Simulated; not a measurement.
**The cluster Ga₅P₄I₃: reading failed and doubtful runs**

Aim: try 3 inputs for the cluster Ga₅P₄I₃ as typed, read how each ends, and find what has to change.

Program: an electronic-structure code, Gaussian basis. Level of theory: the settings change from run to run. These are calculated values, not measurements.

10 further runs of the same task are left out: 9 that didn't finish, 1 set aside as unsound or not needed. Runs told in other sessions of the task aren't counted.

## (1) The molecule

The structure was relaxed beforehand with PBE-D4/def2-SVP. I takes a core potential in def2 sets; no spin-orbit term is included.

12 atoms, charge 0, spin multiplicity 1.

Atoms are counted from 1 here; the program's logs count them from 0.

Bond lengths: P1–Ga5 2.330 Å, P1–Ga6 2.369 Å, P1–Ga7 2.351 Å, P2–Ga6 2.269 Å, P2–Ga8 2.202 Å, P3–Ga5 2.208 Å, P3–Ga9 2.272 Å, P4–Ga7 2.351 Å, P4–Ga8 2.277 Å, P4–Ga9 2.433 Å, Ga5–I10 3.019 Å, Ga6–I10 2.647 Å, Ga7–I11 2.512 Å, Ga9–I12 2.542 Å. Angles: Ga5–P1–Ga6 75.7°, Ga5–P1–Ga7 85.3°, Ga6–P1–Ga7 102.0°, Ga6–P2–Ga8 78.0°, Ga5–P3–Ga9 88.1°, Ga7–P4–Ga8 86.0°, Ga7–P4–Ga9 88.2°, Ga8–P4–Ga9 88.0°, P1–Ga5–P3 153.2°, P1–Ga5–I10 87.1°, P3–Ga5–I10 115.5°, P1–Ga6–P2 141.4°, P1–Ga6–I10 95.5°, P2–Ga6–I10 121.0°, P1–Ga7–P4 130.4°, P1–Ga7–I11 114.9°, P4–Ga7–I11 113.9°, P2–Ga8–P4 172.3° and more.

## (2) Try 1

File in.yaml:

```yaml
crystal:
  periodic: [false, false, false]
  atoms:
    - {symbol: P, position_ang: [-0.770419, -2.529736, 0.839544]}
    - {symbol: P, position_ang: [2.116721, -1.504487, -2.987427]}
    - {symbol: P, position_ang: [-2.606750, 1.926073, -0.264523]}
    - {symbol: P, position_ang: [2.135159, 1.250170, 1.192403]}
    - {symbol: Ga, position_ang: [-2.118339, -0.490787, -0.075791]}
    - {symbol: Ga, position_ang: [0.083533, -2.248804, -1.656931]}
    - {symbol: Ga, position_ang: [0.667863, -0.731780, 2.116415]}
    - {symbol: Ga, position_ang: [2.281600, -0.099417, -0.966753]}
    - {symbol: Ga, position_ang: [-0.149126, 2.374116, 0.220005]}
    - {symbol: I, position_ang: [-2.612727, -2.301512, -2.887872]}
    - {symbol: I, position_ang: [0.273115, -0.656877, 4.901221]}
    - {symbol: I, position_ang: [0.699379, 5.013042, -0.430293]}
basis:
  gaussian: {orbitals: def2-SVP}
total_charge: 1
magnetization: {spin_polarized: true, initial_magnetization: 1}
hamiltonian: {xc: {name: B2PLYP}, pseudopotentials: {relativity: none}}
scf: {omitted_lower_state_checks: [starts]}
output: {forces: true}
```

The run is started by

```bash
$ dft run in.yaml --threads 4 --pin off --events-out ev --progress --plain --max-ram 6963MiB
```

What it wrote:

```text
Functional definition: B2PLYP
  name "B2PLYP"
  cite "Grimme, J. Chem. Phys. 124, 034108 (2006) doi:10.1063/1.2148954"
  cite "Becke, Phys. Rev. A 38, 3098 (1988) doi:10.1103/PhysRevA.38.3098"
  cite "Lee, Yang & Parr, Phys. Rev. B 37, 785 (1988) doi:10.1103/PhysRevB.37.785"
  parameter a = 0.53
  parameter c = 0.27
  exchange = (1 - a)*b88_x + a*exact_x
  correlation = (1 - c)*lyp_c + c*(mp2_os + mp2_ss)
these checks for a lower state are left out or cut short: starts
3229 factors; integrals over basis functions are off by at most 4.7e-4 eV
Error: with its mean field the run needs 7.88 GiB of memory, and 6.79 GiB are given
refused for memory
```

Run time: 4.3 s. Hardware: 4 threads of Intel Xeon at 2.80GHz, shared host; peak memory 0.78 GiB.

What is wrong: Nothing was computed: the input was turned down at the start. The line that matters: «with its mean field the run needs 7.88 GiB of memory, and 6.79 GiB are given» The run needs more memory than it was given. It asks for 7.88 GiB, and 6.79 GiB are there. Remedy: raise the memory limit. The input also asks for charge 1 and multiplicity 2, not those of the species named; set them back first. Its coordinates are also moved off the relaxed structure.

## (3) Try 2

File in.yaml:

```yaml
crystal:
  periodic: [false, false, false]
  atoms:
    - {symbol: P, position_ang: [-0.687874, -2.258693, 0.749593]}
    - {symbol: P, position_ang: [1.889930, -1.343292, -2.667345]}
    - {symbol: P, position_ang: [-2.327455, 1.719708, -0.236181]}
    - {symbol: P, position_ang: [1.906392, 1.116223, 1.064646]}
    - {symbol: Ga, position_ang: [-1.891374, -0.438203, -0.067671]}
    - {symbol: Ga, position_ang: [0.074583, -2.007861, -1.479402]}
    - {symbol: Ga, position_ang: [0.596306, -0.653375, 1.889657]}
    - {symbol: Ga, position_ang: [2.037143, -0.088765, -0.863172]}
    - {symbol: Ga, position_ang: [-0.133148, 2.119746, 0.196433]}
    - {symbol: I, position_ang: [-2.332792, -2.054922, -2.578458]}
    - {symbol: I, position_ang: [0.243853, -0.586498, 4.376090]}
    - {symbol: I, position_ang: [0.624446, 4.475930, -0.384190]}
basis:
  gaussian: {orbitals: def2-mTZVPP}
hamiltonian: {xc: {name: B3LYP}}
scf: {omitted_lower_state_checks: [starts]}
```

Launched as before.

What it wrote:

```text
Functional definition: B3LYP
  name "B3LYP"
  cite "Stephens, Devlin, Chabalowski & Frisch, J. Phys. Chem. 98, 11623 (1994) doi:10.1021/j100096a001"
  cite "Becke, Phys. Rev. A 38, 3098 (1988) doi:10.1103/PhysRevA.38.3098"
  cite "Lee, Yang & Parr, Phys. Rev. B 37, 785 (1988) doi:10.1103/PhysRevB.37.785"
  cite "Vosko, Wilk & Nusair, Can. J. Phys. 58, 1200 (1980) doi:10.1139/p80-159"
  parameter a0 = 0.2
  parameter ax = 0.72
  parameter ac = 0.81
  exchange = (1 - a0 - ax)*slater_x + ax*b88_x + a0*exact_x
  correlation = (1 - ac)*vwn_rpa_c + ac*lyp_c
these checks for a lower state are left out or cut short: starts
3659 factors; integrals over basis functions are off by at most 4.0e-4 eV
Error: with its mean field the run needs 7.16 GiB of memory, and 6.79 GiB are given
refused for memory
```

Run time: 6 s. Hardware: 4 threads of Intel Xeon at 2.80GHz, shared host; peak memory 1.4 GiB.

Diagnosis: Nothing was computed: the input was turned down at the start. Its message: «with its mean field the run needs 7.16 GiB of memory, and 6.79 GiB are given» The job doesn't fit into the memory allowed. It asks for 7.16 GiB, and 6.79 GiB are there. 

## (4) Try 3

File in.yaml:

```yaml
crystal:
  periodic: [false, false, false]
  atoms:
    - {symbol: P, position_ang: [-0.481512, -1.355216, 0.449756]}
    - {symbol: P, position_ang: [1.322951, -0.940304, -1.867142]}
    - {symbol: P, position_ang: [-1.629218, 1.203796, -0.165327]}
    - {symbol: P, position_ang: [1.143835, 0.781356, 0.745252]}
    - {symbol: Ga, position_ang: [-1.323962, -0.306742, -0.040602]}
    - {symbol: Ga, position_ang: [0.052208, -1.204717, -0.887641]}
    - {symbol: Ga, position_ang: [0.357784, -0.392025, 1.322760]}
    - {symbol: Ga, position_ang: [1.426000, -0.062136, -0.517903]}
    - {symbol: Ga, position_ang: [-0.093204, 1.271848, 0.137503]}
    - {symbol: I, position_ang: [-1.399675, -1.232953, -1.547075]}
    - {symbol: I, position_ang: [0.170697, -0.410548, 2.625654]}
    - {symbol: I, position_ang: [0.437112, 3.133151, -0.230514]}
basis:
  gaussian: {orbitals: def2-mTZVP}
magnetization: {spin_polarized: true, initial_magnetization: 0}
hamiltonian: {xc: {name: SVWN5}}
scf: {lower_state_search: full}
output: {forces: true}
```

Same command.

What it wrote, cut to the lines that bear on the results:

```text
Functional definition: SVWN5
  name "SVWN5"
  cite "Dirac, Proc. Camb. Phil. Soc. 26, 376 (1930) doi:10.1017/S0305004100016108"
  cite "Slater, Phys. Rev. 81, 385 (1951) doi:10.1103/PhysRev.81.385"
  cite "Vosko, Wilk & Nusair, Can. J. Phys. 58, 1200 (1980) doi:10.1139/p80-159"
[...]
3698 factors; their error is unknown
[...]
mean field -322564.99781320 eV, -11854.0450272266 hartree, gradient 1.4e-5 eV, S^2 0.000000; 4 other end points of the search recorded, 0 dependent functions left out
[...]
reference -322564.99785135 eV, -11854.0450286288 hartree; 145, 145 occupied and 231, 231 virtual orbitals, 3698 factors
Total energy: -322564.99785135 eV, -11854.0450286288 hartree
Atom 0 at    -0.481512    -1.355216     0.449756 Å, force    -5.142760   -79.833413    57.280296 eV/Å
Atom 1 at     1.322951    -0.940304    -1.867142 Å, force    23.176503   -10.937095   -42.009733 eV/Å
Atom 2 at    -1.629218     1.203796    -0.165327 Å, force   -45.989641    37.901002    -8.603219 eV/Å
Atom 3 at     1.143835     0.781356     0.745252 Å, force    65.903749    37.055320    35.144790 eV/Å
Atom 4 at    -1.323962    -0.306742    -0.040602 Å, force   -47.208219    24.809554    15.265463 eV/Å
Atom 5 at     0.052208    -1.204717    -0.887641 Å, force    61.971196   -17.330473   -20.440355 eV/Å
Atom 6 at     0.357784    -0.392025     1.322760 Å, force    33.443138    -9.812682  -158.939498 eV/Å
Atom 7 at     1.426000    -0.062136    -0.517903 Å, force    28.244903     3.253256    -9.963139 eV/Å
Atom 8 at    -0.093204     1.271848     0.137503 Å, force   -14.095509    21.442489   -13.590042 eV/Å
Atom 9 at    -1.399675    -1.232953    -1.547075 Å, force   -74.536404   -22.775387   -72.731072 eV/Å
Atom 10 at     0.170697    -0.410548     2.625654 Å, force   -31.189194    -4.034738   223.102222 eV/Å
Atom 11 at     0.437112     3.133151    -0.230514 Å, force     5.422237    20.262168    -4.515713 eV/Å
Dipole moment:    -0.022944    -0.745273     0.072334 e Å
```

Run time: 34 s. Hardware: 4 threads of Intel Xeon at 2.80GHz, shared host; peak memory 2.2 GiB.

Diagnosis: It ended without an error, which proves nothing about the input. The geometry is squeezed well below its size. The shortest distance is 1.32 Å (Ga7–I11), against 2.20 Å in the relaxed molecule. Its energy is no property of the relaxed molecule. Fix: use the relaxed coordinates.

## (5) Summary

| try | level | ended | cause | time |
| --- | --- | --- | --- | --- |
| 1 | B2PLYP/def2-SVP | refused | the run needs more memory than it was given | 4.3 s |
| 2 | B3LYP/def2-mTZVPP | refused | the job doesn't fit into the memory allowed | 6 s |
| 3 | SVWN5/def2-mTZVP | converged | the geometry is squeezed well below its size | 34 s |

2 refused, 1 converged. The dangerous case is the input that converges on a wrong geometry, charge, spin, basis or grid: often only a look at the input shows it.
